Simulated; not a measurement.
# C(001) (Cmme bulk, slab 10 Å thick) with one adsorbed Cu in a 2 × 2 cell: simulated STM

Aim: relax C(001) (Cmme bulk, slab 10 Å thick) with one adsorbed Cu in a 2 × 2 cell, then simulate its STM images at several biases, and see how charge moves on adsorption.

Method: DFT PBE+D3(BJ), scalar-relativistic, plane waves, PAW.

**1. Starting point**

Symmetry: Cmm2, No. 35, orthorhombic system. Conventional cell: a = 4.912 Å, b = 8.508 Å, c = 29.765 Å, α = 90.00°, β = 90.00°, γ = 90.00°. C (site symmetry 1) is surrounded by 3 C at 1.42 Å. C (site symmetry m) has 3 C at 1.42 Å as nearest neighbours. Only part of the 13 independent sites is listed.

Coordinates:

```xyz
33
Lattice="4.9122 0.0000 0.0000 -2.4561 4.2541 0.0000 0.0000 0.0000 29.7649" Properties=species:S:1:pos:R:3 pbc="T T T"
C     1.2280    0.3547    8.5000
C     0.0000    2.4818    8.5000
C     3.6841    0.3547    8.5000
C     2.4561    2.4818    8.5000
C     1.2280    1.7724    8.5000
C     0.0000    3.8994    8.5000
C     3.6841    1.7724    8.5000
C     2.4561    3.8994    8.5000
C     0.0000    0.3547   12.1316
C    -1.2280    2.4818   12.1316
C     2.4561    0.3547   12.1316
C     1.2280    2.4818   12.1316
C     0.0000    1.7724   12.1316
C    -1.2280    3.8994   12.1316
C     2.4561    1.7724   12.1316
C     1.2280    3.8994   12.1316
C     1.2280    0.3547   15.6733
C     0.0000    2.4818   15.6733
C     3.6841    0.3547   15.6733
C     2.4561    2.4818   15.6733
C     1.2280    1.7724   15.6733
C     0.0000    3.8994   15.6733
C     3.6841    1.7724   15.6733
C     2.4561    3.8994   15.6733
C     0.0000    0.3547   19.3049
C    -1.2280    2.4818   19.3049
C     2.4561    0.3547   19.3049
C     1.2280    2.4818   19.3049
C     0.0000    1.7724   19.3049
C    -1.2280    3.8994   19.3049
C     2.4561    1.7724   19.3049
C     1.2280    3.8994   19.3049
Cu    2.4561    1.0635   21.2649
```

Slab cut from the bulk at the bulk's listed lattice constants, lower half held.

**2. Relaxing the atoms**

input.yaml reads:

```yaml
crystal:
  lattice:
    - [4.91219188, 0.0, 0.0]
    - [-2.45609594, 4.25412364, 0.0]
    - [0.0, 0.0, 29.764915581]
  atoms:
    - { symbol: C, position: [0.29168973, 0.08337946, 0.2855711106] }
    - { symbol: C, position: [0.29168973, 0.58337946, 0.2855711106] }
    - { symbol: C, position: [0.79168973, 0.08337946, 0.2855711106] }
    - { symbol: C, position: [0.79168973, 0.58337946, 0.2855711106] }
    - { symbol: C, position: [0.45831027, 0.41662054, 0.2855711106] }
    - { symbol: C, position: [0.45831027, 0.91662054, 0.2855711106] }
    - { symbol: C, position: [0.95831027, 0.41662054, 0.2855711106] }
    - { symbol: C, position: [0.95831027, 0.91662054, 0.2855711106] }
    - { symbol: C, position: [0.04168973, 0.08337946, 0.4075821296] }
    - { symbol: C, position: [0.04168973, 0.58337946, 0.4075821296] }
    - { symbol: C, position: [0.54168973, 0.08337946, 0.4075821296] }
    - { symbol: C, position: [0.54168973, 0.58337946, 0.4075821296] }
    - { symbol: C, position: [0.20831027, 0.41662054, 0.4075821296] }
    - { symbol: C, position: [0.20831027, 0.91662054, 0.4075821296] }
    - { symbol: C, position: [0.70831027, 0.41662054, 0.4075821296] }
    - { symbol: C, position: [0.70831027, 0.91662054, 0.4075821296] }
    - { symbol: C, position: [0.29168973, 0.08337946, 0.526568532] }
    - { symbol: C, position: [0.29168973, 0.58337946, 0.526568532] }
    - { symbol: C, position: [0.79168973, 0.08337946, 0.526568532] }
    - { symbol: C, position: [0.79168973, 0.58337946, 0.526568532] }
    - { symbol: C, position: [0.45831027, 0.41662054, 0.526568532] }
    - { symbol: C, position: [0.45831027, 0.91662054, 0.526568532] }
    - { symbol: C, position: [0.95831027, 0.41662054, 0.526568532] }
    - { symbol: C, position: [0.95831027, 0.91662054, 0.526568532] }
    - { symbol: C, position: [0.04168973, 0.08337946, 0.6485795509] }
    - { symbol: C, position: [0.04168973, 0.58337946, 0.6485795509] }
    - { symbol: C, position: [0.54168973, 0.08337946, 0.6485795509] }
    - { symbol: C, position: [0.54168973, 0.58337946, 0.6485795509] }
    - { symbol: C, position: [0.20831027, 0.41662054, 0.6485795509] }
    - { symbol: C, position: [0.20831027, 0.91662054, 0.6485795509] }
    - { symbol: C, position: [0.70831027, 0.41662054, 0.6485795509] }
    - { symbol: C, position: [0.70831027, 0.91662054, 0.6485795509] }
    - { symbol: Cu, position: [0.625, 0.25, 0.7144288894], spin: 1.0 }
basis:
  ecutwfc: 600.0
  fft_grid_basis: typed
kpoints:
  mp_grid: { grid: [6, 6, 1] }
hamiltonian:
  xc: pbe
  dispersion: d3bj
  pseudopotentials: { kind: paw }
scf:
  occupations: { method: gaussian, width: 0.1 }
output:
  forces: true
  eigenvalues: true
  populations: true
efield:
  axis: 3
  dipole_correction: true
  ramp_width: 0.04
magnetization:
  spin_polarized: true
relax:
  adjacent_minimum: "off"
  f_tol: 0.04
  max_steps: 40
  constraints: [{ sites: [0, 1, 2, 3, 4, 5, 6, 7, 8, 9, 10, 11, 12, 13, 14, 15] }]
```

Launch:

```bash
$ dft run input.yaml --threads 4 --pin off --max-ram 8847MiB --backend cpu --events-out ev --progress --plain --runs-dir out
```

Log:

```text
Warning: RAYON_NUM_THREADS=4 ignored (pool sized by the plan → 4); use --threads N
Engine: dft, x86_64-unknown-linux-gnu
Pseudopotentials: kind: paw
Pseudopotential: C, paw, valence charge 4, recommended cutoff 420 eV (normal), C.paw
Pseudopotential: Cu, paw, valence charge 19, recommended cutoff 420 eV (normal), Cu.paw
Functional definition: PBE
  parameter kappa = 0.804
  parameter beta = 0.06672455060314922
  exchange = pbe_x(kappa = kappa, mu = beta*pi^2/3)
  correlation = pbe_c(beta = beta)
Crystal: 33 atoms, lattice volume = 622.000 Å³
Basis set: ecut = 600 eV, 20711 PW (Γ), exchange–correlation on 80×80×480 points (8 copies of the dense FFT grid, shifted against one another)
Bands: 107, of which v1, the nominal top of the filled ones, is band 74 counted from 1 (73 counted from 0)
Symmetry: 4 space group operations
k-points: 13 of 36
Non-local potential: C, projectors of the file, l = 0: 2, l = 1: 2, l = 2: 1
Non-local potential: Cu, projectors of the file, l = 0: 3, l = 1: 2, l = 2: 3, l = 3: 1
PAW form: soft (Blöchl's): semilocal exchange-correlation on the pseudo side does not see the compensation charge
PAW one-centre angular grid: C, 110 points (default); XC on 64 Gauss nodes
PAW one-centre angular grid: Cu, 590 points (default); XC on 64 Gauss nodes
Starting moments: Σ|m| = 1 μB on 1 of 33 sites
Initial wavefunctions: pseudopotential atomic-orbital guess
Functional: x = pbe(κ = 0.804, μ = 0.2195149727645171), c = pbe(β = 0.06672455060314922)
SCF iter   1: F=—  HF=-14687.179534 eV  |F-HF|=—  |Δ(HF+E_count)|=         —  Δρ=1.69e-1 (↑1.52e-1 ↓1.69e-1)  dr2=1.46e3  dr2_m=4.89e-1  M=1.382 μB ∫|m|=1.617 μB  β_m=1.00  ethr=3.10e-3  p=0.000 e·Å  D=4.73e-8 V/Å  ΔV_dip=-0.00 eV  dr2_dipole=5.45e2  V_vac-E_F(+/−)=5.92/5.92 eV  ⟨swp⟩=8.7  Hψ=14539  notcnv=0  defer=243
efield: sawtooth ramp at fractional position 0.9800 (placed from the atoms, in the widest stretch of the axis that holds none; the zero of the levels goes with the place), width 0.0400; the density the first Hamiltonian is built on has a dipole p = 0.000 e·Å; the dipole correction subtracts the counter field D = 4.73e-8 V/Å, which shifts the + side's vacuum level by -0.00 eV against the − side's; the planar-averaged density in the ramp window peaks in size at 7.4e-7 e/Å³
preconditioner: auto → LDOS  [metal: Δε(μ)=0.017 eV  Ē_g=15.614 eV  σ=0.100 eV  W_gap=0.10  n_scr=110 (ndim 8)  ℏωp=17.6 eV  f_vac=0.476  D(μ)=12.86/eV (n_scr^D=84)]
spin=Collinear: LDOS preconditioning applied to the charge; magnetization (m = ρ↑ − ρ↓) channel mixes plain (no charge-response kernel on spin).
SCF iter   2: F=—  HF=-14669.102495 eV  |F-HF|=—  |Δ(HF+E_count)|=    1.81e1  Δρ=1.41e-1 (↑6.14e-2 ↓1.41e-1)  dr2=6.27e2  dr2_m=1.05e1  M=3.559 μB ∫|m|=3.943 μB  β_m=1.00  ethr=3.10e-3  p=0.066 e·Å  D=1.91e-2 V/Å  ΔV_dip=-0.57 eV  dr2_dipole=2.47e2  V_vac-E_F(+/−)=4.48/5.05 eV  ⟨swp⟩=3.5  Hψ=5403  notcnv=0  defer=613  κ⁻¹=1.0e0(r=1)
SCF iter   3: F=—  HF=-14655.097625 eV  |F-HF|=—  |Δ(HF+E_count)|=    1.40e1  Δρ=8.18e-2 (↑8.18e-2 ↓3.66e-2)  dr2=8.70e1  dr2_m=4.12e0  M=2.134 μB ∫|m|=2.539 μB  β_m=0.30  ethr=3.10e-3  p=0.188 e·Å  D=5.47e-2 V/Å  ΔV_dip=-1.63 eV  dr2_dipole=7.53e0  V_vac-E_F(+/−)=1.63/3.26 eV  ⟨swp⟩=6.9  Hψ=7080  notcnv=0  defer=632  κ⁻¹=2.3e-2(r=2)
SCF iter   4: F=—  HF=-14655.125724 eV  |F-HF|=—  |Δ(HF+E_count)|=   2.81e-2  Δρ=6.99e-2 (↑6.99e-2 ↓3.62e-2)  dr2=9.32e1  dr2_m=2.15e0  M=2.379 μB ∫|m|=2.716 μB  β_m=0.30  ethr=3.10e-3  p=0.013 e·Å  D=3.87e-3 V/Å  ΔV_dip=-0.12 eV  dr2_dipole=2.51e1  V_vac-E_F(+/−)=2.38/2.49 eV  ⟨swp⟩=4.7  Hψ=4930  notcnv=0  defer=652  κ⁻¹=7.0e-3(r=3)
SCF iter   5: F=—  HF=-14654.985536 eV  |F-HF|=—  |Δ(HF+E_count)|=   1.40e-1  Δρ=6.14e-2 (↑6.14e-2 ↓1.23e-2)  dr2=2.48e1  dr2_m=4.93e0  M=1.444 μB ∫|m|=1.766 μB  β_m=0.30  ethr=3.10e-3  p=0.106 e·Å  D=3.07e-2 V/Å  ΔV_dip=-0.92 eV  dr2_dipole=6.02e-1  V_vac-E_F(+/−)=2.10/3.01 eV  ⟨swp⟩=4.3  Hψ=5057  notcnv=0  defer=618  κ⁻¹=2.7e-3(r=4)
[... 86 lines left out ...]
  atom  28  C      0.00327144    -0.00294566    -0.00173589
  atom  29  C      0.00000000    -0.00827841    -0.00316247
  atom  30  C      0.00327144     0.00294566    -0.00173589
  atom  31  C      0.00000000    -0.00090528     0.00097246
  atom  32  C     -0.00327144     0.00294566    -0.00173589
  atom  33  Cu     0.00000000     0.00000000    -0.00035346
  max |Σ_I F_I| component: 5.71e-6 eV/Å
--- Band table (eV; the first three rows and the last of 26) ---
[... 4 lines left out ...]
--- Relaxed structure (7 steps of the walk, 7 accepted, 0 SCFs on fresh bases) ---
  F+E_penalty+E_count = -14656.45400591 eV   max|allowed force component| = 8.278e-3 eV/Å
  atoms:
    - { symbol: C, position: [0.29168973, 0.08337946000000002, 0.28557111059999996] }
    - { symbol: C, position: [0.29168973, 0.58337946, 0.28557111059999996] }
    - { symbol: C, position: [0.79168973, 0.08337946000000002, 0.28557111059999996] }
    - { symbol: C, position: [0.79168973, 0.58337946, 0.28557111059999996] }
    - { symbol: C, position: [0.45831027, 0.41662054000000004, 0.28557111059999996] }
    - { symbol: C, position: [0.45831027, 0.91662054, 0.28557111059999996] }
    - { symbol: C, position: [0.95831027, 0.41662054000000004, 0.28557111059999996] }
    - { symbol: C, position: [0.95831027, 0.91662054, 0.28557111059999996] }
    - { symbol: C, position: [0.04168973000000001, 0.08337946000000002, 0.40758212959999995] }
    - { symbol: C, position: [0.041689730000000036, 0.58337946, 0.40758212959999995] }
    - { symbol: C, position: [0.54168973, 0.08337946000000002, 0.40758212959999995] }
    - { symbol: C, position: [0.5416897300000001, 0.58337946, 0.40758212959999995] }
    - { symbol: C, position: [0.20831027000000002, 0.41662054000000004, 0.40758212959999995] }
    - { symbol: C, position: [0.20831027000000002, 0.91662054, 0.40758212959999995] }
    - { symbol: C, position: [0.70831027, 0.41662054000000004, 0.40758212959999995] }
    - { symbol: C, position: [0.70831027, 0.91662054, 0.40758212959999995] }
    - { symbol: C, position: [0.2917096705662339, 0.08344881311924446, 0.5216928325917545] }
    - { symbol: C, position: [0.29172510847301497, 0.5834502169460299, 0.5216849069733389] }
    - { symbol: C, position: [0.7917391425530105, 0.08344881311924446, 0.5216928325917545] }
    - { symbol: C, position: [0.7917377235819376, 0.5834754471638751, 0.5217166348846524] }
    - { symbol: C, position: [0.4582608574469896, 0.41655118688075565, 0.5216928325917545] }
    - { symbol: C, position: [0.45826227641806244, 0.9165245528361249, 0.5217166348846524] }
    - { symbol: C, position: [0.958290329433766, 0.41655118688075565, 0.5216928325917545] }
    - { symbol: C, position: [0.958274891526985, 0.9165497830539701, 0.5216849069733389] }
    - { symbol: C, position: [0.0417322523648633, 0.0834645047297266, 0.6356320811853967] }
    - { symbol: C, position: [0.04336869653334355, 0.5846215766482484, 0.6355292559130963] }
    - { symbol: C, position: [0.5407602120273188, 0.08152042405463758, 0.6376670599756158] }
    - { symbol: C, position: [0.541252880114905, 0.5846215766482484, 0.6355292559130963] }
    - { symbol: C, position: [0.20826774763513672, 0.41653549527027345, 0.6356320811853967] }
    - { symbol: C, position: [0.20663130346665654, 0.9153784233517516, 0.6355292559130963] }
    - { symbol: C, position: [0.7092397879726813, 0.4184795759453625, 0.6376670599756158] }
    - { symbol: C, position: [0.708747119885095, 0.9153784233517516, 0.6355292559130963] }
    - { symbol: Cu, position: [0.625, 0.25, 0.7073648437362169] }
--- Löwdin populations: 33 sites ---
  site symbol       q [e]    m [muB]
     0      C      3.9600     0.0000
     1      C      3.9600     0.0000
     2      C      3.9600     0.0000
     3      C      3.9600     0.0000
     4      C      3.9600     0.0000
     5      C      3.9600     0.0000
     6      C      3.9600     0.0000
     7      C      3.9600     0.0000
     8      C      3.9647    -0.0000
     9      C      3.9647    -0.0000
    10      C      3.9647    -0.0000
    11      C      3.9647    -0.0000
    12      C      3.9647    -0.0000
    13      C      3.9647    -0.0000
    14      C      3.9647    -0.0000
    15      C      3.9647    -0.0000
    16      C      3.9701     0.0001
    17      C      3.9693     0.0000
    18      C      3.9701     0.0001
    19      C      3.9705    -0.0000
    20      C      3.9701     0.0001
    21      C      3.9705    -0.0000
    22      C      3.9701     0.0001
    23      C      3.9693     0.0000
    24      C      3.9733     0.0015
    25      C      3.9747     0.0038
    26      C      4.0288     0.0053
    27      C      3.9747     0.0038
    28      C      3.9733     0.0015
    29      C      3.9747     0.0038
    30      C      4.0288     0.0053
    31      C      3.9747     0.0038
    32     Cu     18.7346     0.2704
  spilling = 0.008197 (of n_electrons = 147.000000)
```

Wall time 14 min (4 threads of AMD EPYC 7R43 (Zen 3), shared host); peak memory 3.9 GiB.

Step by step:

```
step  E - E(step 1) (eV/cell)  largest force component (eV/Å)
   1                   0.0000                          0.8854
   2                  -0.0999                          0.4939
   3                  -0.1254                          0.2814
   4                  -0.1376                          0.1595
   5                  -0.1405                          0.1325
   6                  -0.1423                          0.0082
   7                  -0.1423                          0.0083
```

Step 1 is the start.

The cell repeats along c, and a dipole correction in the vacuum removes the field between the copies.

Atoms 1, 2, 3, 4, 5, 6, 7, 8, 9, 10, 11, 12, 13, 14, 15, 16, counted from 1, stay fixed.

From the log: work function 4.23 eV.

(Continued in part 2 of 4.)
